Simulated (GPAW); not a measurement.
A run of GPAW 26.7.0 is set up as follows.

The input run.py:

```python
from ase import Atoms
from ase.dft.bandgap import bandgap
from ase.io import write
from gpaw import GPAW, PW

atoms = Atoms(['Te', 'Te', 'Sn', 'In'],
              cell=[[2.2324307581, 1.2888944991, 7.2283403841],
                    [-2.2324307581, 1.2888944991, 7.2283403841],
                    [0.0, -2.5777889983, 7.2283403841]],
              scaled_positions=[[0.25087721, 0.25087721, 0.25087721],
                                [0.74912279, 0.74912279, 0.74912279],
                                [0.5, 0.5, 0.5],
                                [0.0, 0.0, 0.0]],
              pbc=True)

calc = GPAW(mode=PW(600),
            xc='TB09',
            kpts={'size': (6, 6, 6), 'gamma': True},
            occupations={'name': 'fermi-dirac', 'width': 0.05},
            nbands=33,
            convergence={'density': 1e-05, 'energy': 1e-05},
            eigensolver='cg',
            maxiter=150,
            txt='gpaw.txt')
atoms.calc = calc
energy = atoms.get_potential_energy()
calc.write('gs.gpw')
write('result.traj', atoms)
print('Fermi level:', round(calc.get_fermi_level(), 4), 'eV')
print(f'Gap: {bandgap(calc)[0]:.4f} eV, direct: {bandgap(calc, direct=True)[0]:.4f} eV')
```

Potentials or basis: GPAW PAW data sets for LDA (gpaw-data 1.2.1), pw.

Command:

```bash
$ OMP_NUM_THREADS=1 python run.py
```

Q: Estimate the band gap on the k mesh.

A: None (metal or under the smearing width).

Caveat: a model potential gives levels but no total energy. Spin-orbit coupling is left out, which matters for the levels of Te.

Time and hardware: the TB-mBJ single point behind this (4 atoms in its input) needed 8.7 min on one thread of Arm Neoverse V2. The host was shared with other jobs.
